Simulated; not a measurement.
**ZnCu: candidate structures**

Aim: relax 2 candidate structures of ZnCu by the same steps and rank them by energy.

Method: DFT PBE, scalar-relativistic, plane waves, PAW.

## Step 1: The starting structure

It takes space group Pm-3m (No. 221, cubic). The conventional cell has a = 2.921 Å, b = 2.921 Å, c = 2.921 Å, α = 90.00°, β = 90.00°, γ = 90.00°. Zn (site symmetry m-3m) is surrounded by 8 Cu at 2.53 Å. Cu (site symmetry m-3m) has 8 Zn at 2.53 Å as nearest neighbours.

Coordinates:

```cif
data_structure
_symmetry_space_group_name_H-M 'P 1'
_symmetry_Int_Tables_number 1
_cell_length_a 2.9206
_cell_length_b 2.9206
_cell_length_c 2.9206
_cell_angle_alpha 90.000
_cell_angle_beta 90.000
_cell_angle_gamma 90.000
_cell_volume 24.91
loop_
_atom_site_label
_atom_site_type_symbol
_atom_site_fract_x
_atom_site_fract_y
_atom_site_fract_z
_atom_site_occupancy
Zn1 Zn 0.50000 0.50000 0.50000 1
Cu1 Cu 0.00000 0.00000 0.00000 1
```

This is candidate A: structure listed in a database for this formula (Pm-3m, No. 221).

## Step 2: Quick check of gap, pressure and forces (candidate A)

Input file input.yaml:

```yaml
crystal:
  lattice:
    - [2.92055392, 0.0, 0.0]
    - [0.0, 2.92055392, 0.0]
    - [0.0, 0.0, 2.92055392]
  atoms:
    - { symbol: Zn, position: [0.5, 0.5, 0.5] }
    - { symbol: Cu, position: [0.0, 0.0, 0.0] }
basis:
  ecutwfc: 420
kpoints:
  mp_grid: { grid: [6, 6, 6] }
hamiltonian:
  xc: pbe
scf:
  occupations: { method: gaussian, width: 0.1 }
  lower_state_search: "off"
output:
  forces: true
  stress: true
  eigenvalues: true
```

On the command line:

```sh
$ dft run input.yaml --threads 1 --pin off --max-ram 2560MiB --backend cpu --events-out ev --progress --plain --runs-dir out
```

What it wrote, cut to the lines that bear on the results:

```text
[...]
SCF converged after 6 iterations
Free energy (F): -9944.283655 eV
[...]
E sigma→0 (E₀):  -9944.279752 eV
Entropy (-TS):   -0.007805 eV (-3.903 meV/atom)
Fermi energy:    14.956156 eV
[...]
--- Forces (eV/Å), atoms counted from 1 ---
  atom   1  Zn     0.00000000     0.00000000     0.00000000
  atom   2  Cu    -0.00000000     0.00000000     0.00000000
[...]
--- Stress (GPa, compression-positive) ---
        6.177426       0.000000       0.000000
        0.000000       6.177426       0.000000
        0.000000       0.000000       6.177426
  P = ⅓ Tr σ = 6.1774 GPa (61.774 kbar)
--- Band table (eV; the first three rows and the last of 20) ---
  k-point 0: bands = ["-98.1072", "-55.4745", "-55.4745", "-55.4745", "4.4180", "7.0837", "7.0837", "7.8278", "7.8278", "7.8278", "11.3301", "11.3301", "12.2115", "12.2115", "12.2115", "21.2545", "21.2545", "21.2545", "26.3686", "26.3686"]
[...]
```

Run time: 2.6 s. Hardware: 1 thread of an x86-64 CPU, shared host; peak memory 0.31 GiB.

The probe gives pressure 6.2 GPa, largest force 0.00 eV/Å, gap on this mesh none (metal). With stress or forces this large, a rough relaxation on a coarse mesh goes ahead of the careful one.

## Step 3: Rough relaxation on the coarse mesh (candidate A)

Changes to input.yaml since step 2:

```diff
@@ -21 +21,6 @@
   eigenvalues: true
+relax:
+  adjacent_minimum: "off"
+  f_tol: 0.04
+  max_steps: 70
+  cell: { stress_tol: 0.4 }
```

On the command line:

```sh
$ dft run input.yaml --threads 1 --pin off --max-ram 2560MiB --backend cpu --events-out ev --progress --plain --runs-dir out
```

What it wrote:

```text
Warning: RAYON_NUM_THREADS=1 ignored (pool sized by the plan → 1); use --threads N
Engine: dft, x86_64-unknown-linux-gnu
Pseudopotentials: kind: paw
Pseudopotential: Zn, paw, valence charge 12, recommended cutoff 420 eV (normal), Zn.paw
Pseudopotential: Cu, paw, valence charge 19, recommended cutoff 420 eV (normal), Cu.paw
Functional definition: PBE
  parameter kappa = 0.804
  parameter beta = 0.06672455060314922
  exchange = pbe_x(kappa = kappa, mu = beta*pi^2/3)
  correlation = pbe_c(beta = beta)
Crystal: 2 atoms, lattice volume = 24.911 Å³
Basis set: ecut = 420 eV, 461 PW (Γ), exchange–correlation on 40×40×40 points (8 copies of the dense FFT grid, shifted against one another)
Bands: 20, of which v1, the nominal top of the filled ones, is band 16 counted from 1 (15 counted from 0)
Symmetry: 48 space group operations
Space group: Pm-3m (ITA 221), of the structure as read, at distance tolerance 2.9e-5 Å
k-points: 20 of 216
Non-local potential: Zn, projectors of the file, l = 0: 2, l = 1: 2, l = 2: 3, l = 3: 1
Non-local potential: Cu, projectors of the file, l = 0: 3, l = 1: 2, l = 2: 3, l = 3: 1
PAW form: soft (Blöchl's): semilocal exchange-correlation on the pseudo side does not see the compensation charge
PAW one-centre angular grid: Zn, 590 points (default); XC on 64 Gauss nodes
PAW one-centre angular grid: Cu, 590 points (default); XC on 64 Gauss nodes
Initial density: superposition of atomic densities (neutral atoms: chi_scale 0, normalization atom), corrected by the library's trained network
Initial wavefunctions: pseudopotential atomic-orbital guess
Functional: x = pbe(κ = 0.804, μ = 0.2195149727645171), c = pbe(β = 0.06672455060314922)
SCF iter   1: F=—  HF=-9944.283097 eV  |F-HF|=—  |Δ(HF+E_count)|=         —  Δρ=8.95e-4  dr2=5.90e-5  ethr=1.77e-3  ⟨swp⟩=5.5  Hψ=1709  notcnv=0
preconditioner: auto → none  [insulator: Δε(μ)=0.217 eV  Ē_g=13.047 eV  σ=0.100 eV  W_gap=0.53  n_scr=6 (ndim 8)  ℏωp=35.7 eV  f_vac=0.000  D(μ)=1.56/eV (n_scr^D=18)  ε∞_Penn≈8.5]
SCF iter   2: F=—  HF=-9944.283628 eV  |F-HF|=—  |Δ(HF+E_count)|=   5.31e-4  Δρ=5.05e-4  dr2=1.92e-5  ethr=1.90e-7  ⟨swp⟩=3.1  Hψ=1040  notcnv=0
SCF iter   3: F=—  HF=-9944.283657 eV  |F-HF|=—  |Δ(HF+E_count)|=   2.90e-5  Δρ=1.42e-4  dr2=2.12e-6  ethr=6.19e-8  ⟨swp⟩=2.0  Hψ=619  notcnv=0
SCF iter   4: F=—  HF=-9944.283655 eV  |F-HF|=—  |Δ(HF+E_count)|=   1.78e-6  Δρ=5.85e-5  dr2=9.92e-7  ethr=6.84e-9  ⟨swp⟩=2.0  Hψ=697  notcnv=0
SCF iter   5: F=—  HF=-9944.283655 eV  |F-HF|=—  |Δ(HF+E_count)|=   2.17e-7  Δρ=2.24e-5  dr2=1.22e-7  ethr=3.20e-9  ⟨swp⟩=1.1  Hψ=393  notcnv=0
SCF iter   6: F=-9944.283655 eV  HF=-9944.283655 eV  |F-HF|=5.29e-8  |Δ(HF+E_count)|=   1.89e-8  Δρ=1.18e-5  dr2=4.54e-8  ethr=3.23e-10  ⟨swp⟩=5.2  Hψ=1475  notcnv=0
SCF 1 converged in 6 iterations: F = -9944.283655 eV  dr2 = 4.54e-8
relax step   1: F+E_penalty+E_count = -9944.28365504 eV  Δ(F+E_penalty+E_count) = +0.000e0 eV  max|allowed force component| = 1.190e-29 eV/Å  Δτ_max = 0.0000 Å  P = +6.177 GPa  Ω = 24.911 Å³  (6 SCF iters, dr2 threshold 1.00e-7 eV, accepted)
Crystal: 2 atoms, lattice volume = 25.587 Å³
Basis set: ecut = 420 eV, 485 PW (Γ), exchange–correlation on 40×40×40 points (8 copies of the dense FFT grid, shifted against one another)
Initial density: handed on by an earlier stage of this run
Initial wavefunctions: those handed on with the density
iter 1 solved again at ethr=5.25e-5 eV; its pass at ethr=3.10e-3 eV (dr2=1.63e-2 eV) is discarded
SCF iter   1: F=—  HF=-9944.304714 eV  |F-HF|=—  |Δ(HF+E_count)|=         —  Δρ=9.42e-3  dr2=1.64e-2  ethr=5.25e-5  ⟨swp⟩=1.1  Hψ=2168  notcnv=0
preconditioner: auto → none  [metal: Δε(μ)=0.093 eV  Ē_g=12.795 eV  σ=0.100 eV  W_gap=0.47  n_scr=6 (ndim 8)  ℏωp=35.2 eV  f_vac=0.000  D(μ)=1.32/eV (n_scr^D=18)]
SCF iter   2: F=—  HF=-9944.301749 eV  |F-HF|=—  |Δ(HF+E_count)|=   2.96e-3  Δρ=9.00e-4  dr2=1.02e-4  ethr=5.25e-5  ⟨swp⟩=2.0  Hψ=493  notcnv=0
SCF iter   3: F=—  HF=-9944.301569 eV  |F-HF|=—  |Δ(HF+E_count)|=   1.80e-4  Δρ=5.91e-4  dr2=8.35e-5  ethr=3.30e-7  ⟨swp⟩=2.0  Hψ=709  notcnv=0
SCF iter   4: F=—  HF=-9944.301531 eV  |F-HF|=—  |Δ(HF+E_count)|=   3.83e-5  Δρ=9.98e-5  dr2=9.40e-7  ethr=2.69e-7  ⟨swp⟩=2.7  Hψ=645  notcnv=0
SCF iter   5: F=—  HF=-9944.301531 eV  |F-HF|=—  |Δ(HF+E_count)|=   2.50e-7  Δρ=5.40e-5  dr2=2.42e-7  ethr=3.03e-9  ⟨swp⟩=2.0  Hψ=614  notcnv=0
SCF iter   6: F=-9944.301531 eV  HF=-9944.301531 eV  |F-HF|=6.60e-9  |Δ(HF+E_count)|=   3.42e-7  Δρ=1.09e-5  dr2=1.24e-8  ethr=6.45e-10  ⟨swp⟩=5.0  Hψ=1776  notcnv=0
SCF 2 converged in 6 iterations: F = -9944.301531 eV  dr2 = 1.24e-8
relax step   2: F+E_penalty+E_count = -9944.30153133 eV  Δ(F+E_penalty+E_count) = -1.788e-2 eV  max|allowed force component| = 1.118e-30 eV/Å  Δτ_max = 0.0000 Å  P = +2.687 GPa  Ω = 25.587 Å³  energy of the carried Pulay correction = -6.379e-4 eV  (6 SCF iters, dr2 threshold 2.00e-7 eV, accepted)
Crystal: 2 atoms, lattice volume = 26.133 Å³
iter 1 solved again at ethr=3.26e-5 eV; its pass at ethr=3.10e-3 eV (dr2=1.01e-2 eV) is discarded
SCF iter   1: F=—  HF=-9944.307907 eV  |F-HF|=—  |Δ(HF+E_count)|=         —  Δρ=7.36e-3  dr2=1.03e-2  ethr=3.26e-5  ⟨swp⟩=1.4  Hψ=2174  notcnv=0
preconditioner: auto → none  [insulator: Δε(μ)=0.119 eV  Ē_g=12.611 eV  σ=0.100 eV  W_gap=0.58  n_scr=6 (ndim 8)  ℏωp=34.8 eV  f_vac=0.000  D(μ)=1.18/eV (n_scr^D=6)  ε∞_Penn≈8.6]
SCF iter   2: F=—  HF=-9944.306075 eV  |F-HF|=—  |Δ(HF+E_count)|=   1.83e-3  Δρ=6.73e-4  dr2=6.66e-5  ethr=3.26e-5  ⟨swp⟩=2.0  Hψ=493  notcnv=0
SCF iter   3: F=—  HF=-9944.305952 eV  |F-HF|=—  |Δ(HF+E_count)|=   1.23e-4  Δρ=4.47e-4  dr2=4.94e-5  ethr=2.15e-7  ⟨swp⟩=2.0  Hψ=709  notcnv=0
SCF iter   4: F=—  HF=-9944.305917 eV  |F-HF|=—  |Δ(HF+E_count)|=   3.46e-5  Δρ=7.82e-5  dr2=6.39e-7  ethr=1.59e-7  ⟨swp⟩=2.6  Hψ=632  notcnv=0
SCF iter   5: F=—  HF=-9944.305917 eV  |F-HF|=—  |Δ(HF+E_count)|=   1.04e-7  Δρ=4.10e-5  dr2=1.40e-7  ethr=2.06e-9  ⟨swp⟩=2.0  Hψ=630  notcnv=0
SCF iter   6: F=-9944.305917 eV  HF=-9944.305917 eV  |F-HF|=5.15e-9  |Δ(HF+E_count)|=   2.09e-7  Δρ=7.75e-6  dr2=5.09e-9  ethr=4.51e-10  ⟨swp⟩=5.0  Hψ=1763  notcnv=0
SCF 3 converged in 6 iterations: F = -9944.305917 eV  dr2 = 5.09e-9
relax step   3: F+E_penalty+E_count = -9944.30591744 eV  Δ(F+E_penalty+E_count) = -4.386e-3 eV  max|allowed force component| = 1.052e-29 eV/Å  Δτ_max = 0.0000 Å  P = +0.232 GPa  Ω = 26.133 Å³  energy of the carried Pulay correction = -1.141e-3 eV  (6 SCF iters, dr2 threshold 2.00e-7 eV, accepted)
Initial wavefunctions: pseudopotential atomic-orbital guess (no wavefunctions were taken with the density)
iter 1 solved again at ethr=5.10e-8 eV; its pass at ethr=3.10e-3 eV (dr2=1.58e-5 eV) is discarded
SCF iter   1: F=—  HF=-9944.306141 eV  |F-HF|=—  |Δ(HF+E_count)|=         —  Δρ=9.82e-4  dr2=5.81e-6  ethr=5.10e-8  ⟨swp⟩=3.3  Hψ=2944  notcnv=0
preconditioner: auto → none  [insulator: Δε(μ)=0.102 eV  Ē_g=12.575 eV  σ=0.100 eV  W_gap=0.51  n_scr=6 (ndim 8)  ℏωp=34.8 eV  f_vac=0.000  D(μ)=1.27/eV (n_scr^D=6)  ε∞_Penn≈8.7]
SCF iter   2: F=—  HF=-9944.306728 eV  |F-HF|=—  |Δ(HF+E_count)|=   5.87e-4  Δρ=4.96e-4  dr2=2.19e-6  ethr=1.87e-8  ⟨swp⟩=2.3  Hψ=531  notcnv=0
SCF iter   3: F=—  HF=-9944.306905 eV  |F-HF|=—  |Δ(HF+E_count)|=   1.78e-4  Δρ=8.90e-5  dr2=4.10e-7  ethr=7.06e-9  ⟨swp⟩=2.1  Hψ=541  notcnv=0
SCF iter   4: F=—  HF=-9944.306909 eV  |F-HF|=—  |Δ(HF+E_count)|=   3.75e-6  Δρ=1.43e-5  dr2=1.94e-9  ethr=1.32e-9  ⟨swp⟩=2.1  Hψ=587  notcnv=0
iter 5 did not close the SCF: its close was put off for the readings that it lacked (scf_convergence_deferred on its scf_iter line)
SCF iter   5: F=-9944.306909 eV  HF=-9944.306909 eV  |F-HF|=3.59e-9  |Δ(HF+E_count)|=   1.47e-7  Δρ=2.43e-6  dr2=1.77e-10  ethr=6.25e-12  ⟨swp⟩=2.5  Hψ=683  notcnv=0
SCF iter   6: F=-9944.306909 eV  HF=-9944.306909 eV  |F-HF|=1.46e-11  |Δ(HF+E_count)|=   3.67e-9  Δρ=2.48e-7  dr2=1.29e-11  ethr=1.00e-12  ⟨swp⟩=3.1  Hψ=1509  notcnv=0
SCF 4 converged in 6 iterations: F = -9944.306909 eV  dr2 = 1.29e-11
relax step   4: F+E_penalty+E_count = -9944.30690940 eV  Δ(F+E_penalty+E_count) = -9.920e-4 eV  max|allowed force component| = 6.311e-30 eV/Å  Δτ_max = 0.0000 Å  P = +0.200 GPa  Ω = 26.133 Å³  stress off target by 2.00e-1 GPa  SCF on the basis re-selected at this cell (its energy is not comparable with the rows above)  (6 SCF iters)
basis re-selected at this cell: Δ(F+E_penalty+E_count) = -9.920e-4 eV, ΔP = -0.032 GPa vs the last step (what re-selecting the basis moved, of the pressure what is left beyond the Pulay correction that the steps carried, after the strain that the cell walked since its last selection, with what the two solves' SCF thresholds leave and, on support functions, any second-order correction that the steps lacked; it is no measure of the basis error at this ecutwfc). This SCF's stress stands 2.00e-1 GPa from its target on what of the cell is left free (relax.cell.stress_tol is 4.00e-1 GPa) and its largest allowed force component is 6.31e-30 eV/Å (relax.f_tol is 4.00e-2 eV/Å): within both
SCF converged after 6 iterations
Free energy (F): -9944.306909 eV
Harris-Foulkes:  -9944.306909 eV  (|F-HF|=1.46e-11)
Internal energy: -9944.300547 eV  (E = F + TS)
E sigma→0 (E₀):  -9944.303728 eV
Entropy (-TS):   -0.006362 eV (-3.181 meV/atom)
Fermi energy:    14.064720 eV
--- Per-component energies (eV) ---
  E_band       = -329.150325
  E_kinetic    = 431.150280
  E_local      = -5846.629116  (includes V_loc(G=0)·N_el)
  E_nonlocal   = 1001.401784
  E_hartree    = 2549.402717
  E_xc         = -227.398950
  E_vxc        = -168.392332  (∫ρ·V_xc dr)
  E_paw        = -3488.699492  (= ΣΔE_a)
  E_vpaw       = -845.486570  (= ΣTr[D̂ρ^β])
  E_aug_tail   = -0.000135  (compensation charges beyond the density's cutoff)
  E_ewald      = -4363.527634
  E_smearing   = -0.006362  (= −TS)
  E_closure    = 0.000000  (closes the sum)
  Σ components = -9944.306909   (vs F -9944.306909, Δ=0.00e0)
--- Forces (eV/Å), atoms counted from 1 ---
  atom   1  Zn     0.00000000    -0.00000000    -0.00000000
  atom   2  Cu     0.00000000     0.00000000     0.00000000
  max |Σ_I F_I| component: 1.26e-29 eV/Å
--- Stress (GPa, compression-positive) ---
        0.200460      -0.000000      -0.000000
       -0.000000       0.200460       0.000000
       -0.000000       0.000000       0.200460
  P = ⅓ Tr σ = 0.2005 GPa (2.005 kbar)
--- Band table (eV; the first three rows and the last of 20) ---
  k-point 0: bands = ["-98.8712", "-56.2401", "-56.2401", "-56.2401", "3.9046", "6.3588", "6.3588", "7.0231", "7.0231", "7.0231", "10.5857", "10.5857", "11.4136", "11.4136", "11.4136", "20.1989", "20.1989", "20.1989", "25.1841", "25.1841"]
  k-point 1: bands = ["-98.8710", "-56.2423", "-56.2399", "-56.2399", "4.3939", "6.4104", "6.4601", "6.9833", "6.9833", "7.0428", "10.5598", "10.6178", "11.2656", "11.2656", "11.3960", "17.0285", "20.9320", "20.9320", "25.4482", "25.8690"]
  k-point 2: bands = ["-98.8709", "-56.2468", "-56.2396", "-56.2396", "5.6889", "6.5169", "6.8051", "6.9042", "6.9042", "7.0826", "10.3969", "10.5052", "11.0007", "11.0007", "11.3604", "13.3397", "22.9264", "22.9264", "26.2729", "26.6807"]
  k-point 19: bands = ["-98.8698", "-56.2475", "-56.2475", "-56.2475", "6.4656", "6.4656", "6.4656", "7.3098", "7.3098", "9.8981", "9.8981", "9.8981", "11.6625", "11.6625", "17.7820", "18.3531", "18.3531", "18.3531", "18.5462", "18.5462"]
--- Relaxed structure (3 steps of the walk, 3 accepted, 1 SCFs on fresh bases) ---
  F+E_penalty+E_count = -9944.30690940 eV   max|allowed force component| = 6.311e-30 eV/Å   (the final SCF, on the basis selected at the relaxed cell)
  cell:  # Å, volume = 26.1334 Å³
    - [2.9675556316952876, 4.172848212839011e-34, -2.246918268451775e-34]
    - [4.81482486096809e-34, 2.9675556316952876, 6.419766481290786e-35]
    - [2.8888949165808538e-34, 6.419766481290786e-35, 2.9675556316952876]
  atoms:
    - { symbol: Zn, position: [0.49999999999999994, 0.49999999999999994, 0.49999999999999994] }
    - { symbol: Cu, position: [-1.7172915480283853e-37, 5.151874645459599e-37, 5.151874645247186e-37] }
```

It took 9.4 s on 1 thread of an x86-64 CPU, shared host; peak memory 0.32 GiB.

Step by step:

| step | energy from step 1 (eV/cell) | largest force component (eV/Å) | pressure (GPa) | volume (Å³) |
| --- | --- | --- | --- | --- |
| 1 | 0.0000 | 0.0000 | 6.18 | 24.91 |
| 2 | -0.0179 | 0.0000 | 2.69 | 25.59 |
| 3 | -0.0223 | 0.0000 | 0.23 | 26.13 |
| 4 | -0.0233 | 0.0000 | 0.20 | 26.13 |

Step 1 is the start. Step 4 repeats the geometry before it on a plane-wave basis chosen anew for that cell, so its energy need not be comparable with the rows above.

|  | before | after | change |
| --- | --- | --- | --- |
| a (Å) | 2.921 | 2.968 | +1.6 % |
| b (Å) | 2.921 | 2.968 | +1.6 % |
| c (Å) | 2.921 | 2.968 | +1.6 % |
| volume (Å³/atom) | 12.46 | 13.07 | +4.9 % |
| shortest distance (Å) | 2.529 | 2.570 | +1.6 % |
| space group (0.01 Å) | Pm-3m | Pm-3m | same |

Forces and stress were held to the start's 48 operations: a distortion of lower symmetry was not tested.

## Step 4: Relaxing cell and atoms (candidate A)

Input file input.yaml:

```yaml
crystal:
  lattice:
    - [2.9675556317, 0.0, 0.0]
    - [0.0, 2.9675556317, 0.0]
    - [0.0, 0.0, 2.9675556317]
  atoms:
    - { symbol: Zn, position: [0.5, 0.5, 0.5] }
    - { symbol: Cu, position: [0.0, 0.0, 0.0] }
basis:
  ecutwfc: 420
kpoints:
  mp_grid: { grid: [18, 18, 18] }
hamiltonian:
  xc: pbe
scf:
  occupations: { method: gaussian, width: 0.1 }
output:
  forces: true
  stress: true
  eigenvalues: true
relax:
  adjacent_minimum: "off"
  f_tol: 0.01
  max_steps: 80
  cell: { stress_tol: 0.05 }
```

On the command line:

```sh
$ dft run input.yaml --threads 1 --pin off --max-ram 2560MiB --backend cpu --events-out ev --progress --plain --runs-dir out
```

What it wrote, cut to the lines that bear on the results:

```text
Warning: RAYON_NUM_THREADS=1 ignored (pool sized by the plan → 1); use --threads N
[...]
Pseudopotentials: kind: paw
Pseudopotential: Zn, paw, valence charge 12, recommended cutoff 420 eV (normal), Zn.paw
Pseudopotential: Cu, paw, valence charge 19, recommended cutoff 420 eV (normal), Cu.paw
Functional definition: PBE
[...]
Crystal: 2 atoms, lattice volume = 26.133 Å³
[...]
  F+E_penalty+E_count = -9944.38734947 eV   max|allowed force component| = 1.545e-30 eV/Å   (the final SCF, on the basis selected at the relaxed cell)
  cell:  # Å, volume = 26.0546 Å³
    - [2.964567746451027, 5.223583429894026e-34, -4.012354050806741e-36]
    - [5.223583429894026e-34, 2.964567746451027, 0.0]
    - [-8.024708101613482e-36, 0.0, 2.964567746451027]
  atoms:
    - { symbol: Zn, position: [0.5, 0.5, 0.5] }
    - { symbol: Cu, position: [3.464688966712982e-36, -6.337845670652968e-38, 1.2297039057547108e-48] }
```

Run time: 63 s. Hardware: 1 thread of an x86-64 CPU, shared host; peak memory 0.43 GiB.

The steps of the relaxation:

```csv
step,E - E(step 1) (eV/cell),largest force component (eV/Å),pressure (GPa),volume (Å³)
1,0.0000,0.0000,-0.34,26.13
2,-0.0001,0.0000,-0.14,26.09
3,-0.0001,0.0000,0.00,26.05
4,-0.0001,0.0000,0.00,26.05
```

Step 1 is the start. Step 4 repeats the geometry before it on a plane-wave basis chosen anew for that cell, so its energy need not be comparable with the rows above.

|  | before | after | change |
| --- | --- | --- | --- |
| a (Å) | 2.968 | 2.965 | -0.1 % |
| b (Å) | 2.968 | 2.965 | -0.1 % |
| c (Å) | 2.968 | 2.965 | -0.1 % |
| volume (Å³/atom) | 13.07 | 13.03 | -0.3 % |
| shortest distance (Å) | 2.570 | 2.567 | -0.1 % |
| space group (0.01 Å) | Pm-3m | Pm-3m | same |

The run keeps the 48 symmetry operations of the start, so it could not have lowered the symmetry.

## Step 5: Changed: mp_grid.grid [14, 14, 14], dispersion d3bjatm

Changes to input.yaml since step 4:

```diff
@@ -11,5 +11,6 @@
 kpoints:
-  mp_grid: { grid: [18, 18, 18] }
+  mp_grid: { grid: [14, 14, 14] }
 hamiltonian:
   xc: pbe
+  dispersion: d3bjatm
 scf:
@@ -18,4 +19,4 @@
   forces: true
+  eigenvalues: true
   stress: true
-  eigenvalues: true
 relax:
```

On the command line:

```sh
$ dft run input.yaml --threads 1 --pin off --max-ram 2560MiB --backend cpu --events-out ev --progress --plain --runs-dir out
```

What it wrote, cut to the lines that bear on the results:

```text
Warning: RAYON_NUM_THREADS=1 ignored (pool sized by the plan → 1); use --threads N
[...]
Pseudopotentials: kind: paw
Pseudopotential: Zn, paw, valence charge 12, recommended cutoff 420 eV (normal), Zn.paw
Pseudopotential: Cu, paw, valence charge 19, recommended cutoff 420 eV (normal), Cu.paw
Functional definition: PBE
[...]
Crystal: 2 atoms, lattice volume = 26.133 Å³
[...]
  F+E_penalty+E_count = -9945.29290424 eV   max|allowed force component| = 3.123e-30 eV/Å   (the final SCF, on the basis selected at the relaxed cell)
  cell:  # Å, volume = 24.9353 Å³
    - [2.921494813883899, 8.66668474974256e-34, 1.6049416203226965e-35]
    - [1.380249793477519e-33, 2.921494813883899, 0.0]
    - [8.02470810161348e-35, 0.0, 2.921494813883899]
  atoms:
    - { symbol: Zn, position: [0.5, 0.5, 0.5] }
    - { symbol: Cu, position: [-2.7041474863280827e-36, -4.7322581008804655e-36, 1.3520737430988668e-36] }
```

It took 48 s on 1 thread of an x86-64 CPU, shared host; peak memory 0.38 GiB.

| run | ending | energy change | pressure (GPa) | gap (eV) | force (eV/Å) | cycles | time |
| --- | --- | --- | --- | --- | --- | --- | --- |
| step 4 | converged | 0 | 0.0 | 0.00 | 0.00 | - | 63 s |
| variant | converged | -452.8 meV/atom (offset of the dispersion model) | 0.0 | 0.00 | 0.00 | - | 48 s |

Changing the k-point mesh and dispersion term moves the energy by -452.8 meV/atom, and the final volume goes from 26.05 to 24.94 Å³.

## Step 6: Candidate B: structure listed in a database for this formula (Cmmm, No. 65)

The structure is orthorhombic, space group Cmmm (No. 65). The conventional cell has a = 2.976 Å, b = 4.243 Å, c = 4.141 Å, α = 90.00°, β = 90.00°, γ = 90.00°. Zn (site symmetry mmm) is surrounded by 4 Cu at 2.55 Å and 4 Zn at 2.59 Å. Cu (site symmetry mmm) has 4 Zn at 2.55 Å and 4 Cu at 2.59 Å as nearest neighbours.

```cif
data_structure
_symmetry_space_group_name_H-M 'P 1'
_symmetry_Int_Tables_number 1
_cell_length_a 2.5912
_cell_length_b 2.5912
_cell_length_c 4.1407
_cell_angle_alpha 90.000
_cell_angle_beta 90.000
_cell_angle_gamma 109.902
_cell_volume 26.14
loop_
_atom_site_label
_atom_site_type_symbol
_atom_site_fract_x
_atom_site_fract_y
_atom_site_fract_z
_atom_site_occupancy
Zn1 Zn 0.50000 0.50000 0.50000 1
Cu1 Cu 0.00000 0.00000 0.00000 1
```

[end of part 1 of 3]
